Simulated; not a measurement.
# BH₅SSiZn: trial inputs and their diagnosis

Aim: try 3 inputs for BH₅SSiZn as typed, read how each ends, and find what has to change.

The runs use an electronic-structure code, Gaussian basis; the settings change from run to run.

### Step 1. The geometry

The structure was relaxed beforehand with PBE0-D4 in a triple-zeta def2 set.

SMILES `[BH2][Zn][S][SiH3]`, 9 atoms, charge 0, spin multiplicity 1.

Atoms are counted from 1 here; the program's logs count them from 0.

Bond lengths: B1–Zn2 2.056 Å, B1–H5 1.197 Å, B1–H6 1.197 Å, Zn2–S3 2.187 Å, S3–Si4 2.124 Å, Si4–H7 1.485 Å, Si4–H8 1.485 Å, Si4–H9 1.495 Å. Angles: Zn2–B1–H5 121.8°, Zn2–B1–H6 121.8°, H5–B1–H6 116.4°, B1–Zn2–S3 179.0°, Zn2–S3–Si4 93.2°, S3–Si4–H7 111.0°, S3–Si4–H8 110.9°, S3–Si4–H9 110.7°, H7–Si4–H8 108.8°, H7–Si4–H9 107.7°, H8–Si4–H9 107.7°.

As a file:

```
B    -0.6739    2.1426   -1.5908
Zn    0.4424    1.0835   -0.2276
S     1.6538   -0.0124    1.2258
Si    0.3930   -1.7212    1.1693
H    -0.3529    3.2363   -1.9560
H    -1.6800    1.6984   -2.0628
H    -0.1842   -2.0004    2.5090
H     1.1442   -2.9182    0.7124
H    -0.7424   -1.5085    0.2207
```

### Step 2. Try 1

Contents of in.yaml:

```yaml
crystal:
  periodic: [false, false, false]
  atoms:
    - {symbol: B, position_ang: [-0.707550, 2.249688, -1.670292]}
    - {symbol: Zn, position_ang: [0.464498, 1.137683, -0.238994]}
    - {symbol: S, position_ang: [1.736473, -0.013041, 1.287040]}
    - {symbol: Si, position_ang: [0.412607, -1.807299, 1.227770]}
    - {symbol: H, position_ang: [-0.370505, 3.398087, -2.053767]}
    - {symbol: H, position_ang: [-1.763954, 1.783343, -2.165952]}
    - {symbol: H, position_ang: [-0.193445, -2.100399, 2.634453]}
    - {symbol: H, position_ang: [1.201361, -3.064122, 0.748029]}
    - {symbol: H, position_ang: [-0.779476, -1.583930, 0.231724]}
basis:
  gaussian: {orbitals: cc-pVTZ-DK, nuclear_model: gaussian}
total_charge: 3
magnetization: {spin_polarized: true, initial_magnetization: 1}
hamiltonian: {xc: {name: CAM-B3LYP}, dispersion: d4}
scf: {lower_state_search: off}
output: {forces: true}
```

Run with:

```console
$ dft run in.yaml --threads 4 --pin off --events-out ev --progress --plain --max-ram 10444MiB
```

Output, cut to the lines that bear on the results:

```text
Functional definition: CAM-B3LYP
  name "CAM-B3LYP"
  cite "Yanai, Tew & Handy, Chem. Phys. Lett. 393, 51 (2004) doi:10.1016/j.cplett.2004.06.011"
  cite "Iikura, Tsuneda, Yanai & Hirao, J. Chem. Phys. 115, 3540 (2001) doi:10.1063/1.1383587"
  cite "Becke, Phys. Rev. A 38, 3098 (1988) doi:10.1103/PhysRevA.38.3098"
  cite "Lee, Yang & Parr, Phys. Rev. B 37, 785 (1988) doi:10.1103/PhysRevB.37.785"
  cite "Vosko, Wilk & Nusair, Can. J. Phys. 58, 1200 (1980) doi:10.1139/p80-159"
[...]
  # Exact exchange under (alpha + beta erf(omega r))/r, Becke's under what is left of 1/r.
[...]
1674 factors; their error is unknown
324 factors; integrals over basis functions are off by at most 2.1e-5 eV
[...]
mean field -68346.84859537 eV, -2511.7003587221 hartree, gradient 8.9e-6 eV, S^2 1.568075; 0 other end points of the search recorded, 0 dependent functions left out
[...]
reference -68346.84874557 eV, -2511.7003642418 hartree; 34, 33 occupied and 202, 203 virtual orbitals, 1674 factors
Total energy: -68346.97624744 eV, -2511.7050498490 hartree
Relativity: scalar
Atom 0 at    -0.707550     2.249688    -1.670292 Å, force    -2.361514     2.247264    -2.888581 eV/Å
Atom 1 at     0.464498     1.137683    -0.238994 Å, force     0.328947     0.391415     0.042545 eV/Å
Atom 2 at     1.736473    -0.013041     1.287040 Å, force     0.031920    -0.522275     0.289488 eV/Å
Atom 3 at     0.412607    -1.807299     1.227770 Å, force    -2.031114     1.003490    -1.975289 eV/Å
Atom 4 at    -0.370505     3.398087    -2.053767 Å, force     0.895316    -0.926664     1.136721 eV/Å
Atom 5 at    -1.763954     1.783343    -2.165952 Å, force     0.976008    -0.806172     1.128556 eV/Å
Atom 6 at    -0.193445    -2.100399     2.634453 Å, force     0.352535    -0.604257     0.850691 eV/Å
Atom 7 at     1.201361    -3.064122     0.748029 Å, force     0.589348    -0.783929     0.525622 eV/Å
Atom 8 at    -0.779476    -1.583930     0.231724 Å, force     1.218553     0.001128     0.890248 eV/Å
Dipole moment:    -0.622838    -0.854024    -0.024675 e Å
Checks for a lower state left out: stability, starts, cluster_reference, orbital_swaps, neighbouring_geometries, increment
```

It took 12 s on 4 threads of AMD EPYC 7B13, shared host; peak memory 1.1 GiB.

Diagnosis: The run converged, but a converged run isn't a right one. The charge is far from anything that the molecule holds. The typed spin has to follow the charge. Its coordinates are also moved off the relaxed structure (shortest distance 1.26 Å, against 1.20 Å), and have to be restored too. It asks for charge +3; the species has 0. Its energy belongs to another ion. Cure: type the charge that the molecule really has.

### Step 3. Try 2

Contents of in.yaml:

```yaml
crystal:
  periodic: [false, false, false]
  atoms:
    - {symbol: B, position_ang: [-0.673857, 2.142560, -1.590754]}
    - {symbol: Zn, position_ang: [0.442379, 1.083508, -0.227613]}
    - {symbol: S, position_ang: [1.653783, -0.012420, 1.225753]}
    - {symbol: Si, position_ang: [0.392959, -1.721237, 1.169305]}
    - {symbol: H, position_ang: [-0.352862, 3.236273, -1.955969]}
    - {symbol: H, position_ang: [0.115767, -1.950380, 2.559003]}
    - {symbol: H, position_ang: [-0.184233, -2.000380, 2.509003]}
    - {symbol: H, position_ang: [1.144154, -2.918211, 0.712408]}
    - {symbol: H, position_ang: [-0.742358, -1.508505, 0.220690]}
basis:
  gaussian: {orbitals: def2-mTZVP}
hamiltonian: {xc: {name: B97M-V}}
```

Same command.

Output, cut to the lines that bear on the results:

```text
Functional definition: B97M-V
  name "B97M-V"
  cite "Mardirossian & Head-Gordon, J. Chem. Phys. 142, 074111 (2015) doi:10.1063/1.4907719"
  cite "Becke, J. Chem. Phys. 107, 8554 (1997) doi:10.1063/1.475007"
  cite "Vydrov & Van Voorhis, J. Chem. Phys. 133, 244103 (2010) doi:10.1063/1.3521275"
  # Of w^i u^j: cxij and so on, Table III.
[...]
  gx(w, u) = cx00 + cx01*u + cx02*u^2 + (cx10 + cx11*u)*w
  gss(w, u) = css00 + css02*u^2 + css10*w + (css32*w^3 + css42*w^4)*u^2
  gos(w, u) = cos00 + cos01*u + cos03*u^3 + cos10*w + cos32*w^3*u^2
[...]
      + integral(e_c_pw_mod_opposite_spin*gos(b97_w_opposite, b97_u_opposite)) + vv10(b, c)
1212 factors; their error is unknown
[...]
mean field -67857.07220410 eV, -2493.7014083251 hartree, gradient 1.1e-5 eV, S^2 0.000000; 2 other end points of the search recorded, 0 dependent functions left out
reference -67857.07227503 eV, -2493.7014109318 hartree; 35, 35 occupied and 76, 76 virtual orbitals, 1212 factors
Total energy: -67857.07227503 eV, -2493.7014109318 hartree
```

It took 6.5 s on 4 threads of AMD EPYC 7B13, shared host.

**Diagnosis.** The run converged, but a converged run isn't a right one. One atom was put on top of another. The shortest distance is 0.31 Å (H6–H7), against 1.20 Å in the relaxed molecule. Its energy is no property of the relaxed molecule. Fix: restore the atom's position.

### Step 4. Try 3

Contents of in.yaml:

```yaml
crystal:
  periodic: [false, false, false]
  atoms:
    - {symbol: B, position_ang: [-0.699712, 2.247838, -1.490750]}
    - {symbol: Zn, position_ang: [0.332845, 0.971567, -0.316367]}
    - {symbol: S, position_ang: [1.709617, -0.266483, 1.604856]}
    - {symbol: Si, position_ang: [0.588112, -1.742583, 1.181574]}
    - {symbol: Xx, position_ang: [-0.449653, 3.190247, -1.856852]}
    - {symbol: H, position_ang: [-1.591087, 1.795414, -2.100701]}
    - {symbol: H, position_ang: [-0.234019, -1.867576, 2.578900]}
    - {symbol: H, position_ang: [1.308122, -2.850676, 0.627910]}
    - {symbol: H, position_ang: [-0.748536, -1.561959, 0.214873]}
basis:
  gaussian: {orbitals: def2-mTZVPP}
magnetization: {spin_polarized: true, initial_magnetization: 2}
hamiltonian: {xc: {name: wB97X-V}}
output: {forces: true}
```

Same command.

Output:

```text
Error: YAML parse error: error: line 8 column 16: `Xx` is not an element symbol (H … Og, case-exact)
  --> <input>:8:16
   |
 6 |     - {symbol: S, position_ang: [1.709617, -0.266483, 1.604856]}
 7 |     - {symbol: Si, position_ang: [0.588112, -1.742583, 1.181574]}
 8 |     - {symbol: Xx, position_ang: [-0.449653, 3.190247, -1.856852]}
   |                ^ `Xx` is not an element symbol (H … Og, case-exact)
 9 |     - {symbol: H, position_ang: [-1.591087, 1.795414, -2.100701]}
10 |     - {symbol: H, position_ang: [-0.234019, -1.867576, 2.578900]}
   |
```

It took 0.05 s on 4 threads of AMD EPYC 7B13, shared host.

What is wrong: Refused before any calculation. An element symbol is wrong. It also asks for charge 0 and multiplicity 3, another species or state than the molecule above. Its coordinates are also moved off the relaxed structure (shortest distance 1.04 Å, against 1.20 Å), and have to be restored too. To mend it, correct the symbol, and set charge and spin to those of the species named.

### Step 5. How the tries ended

```csv
try,level,ended,cause,time
1,CAM-B3LYP/cc-pVTZ-DK,converged,the charge is far from anything that the molecule holds,12 s
2,B97M-V/def2-mTZVP,converged,one atom was put on top of another,6.5 s
3,wB97X-V/def2-mTZVPP,refused,an element symbol is wrong,0.05 s
```

**Reading.** 2 converged, 1 refused. A refusal costs next to no computing time. The dangerous case is the input that converges on a wrong geometry, charge, spin, basis or grid: often only a look at the input shows it.
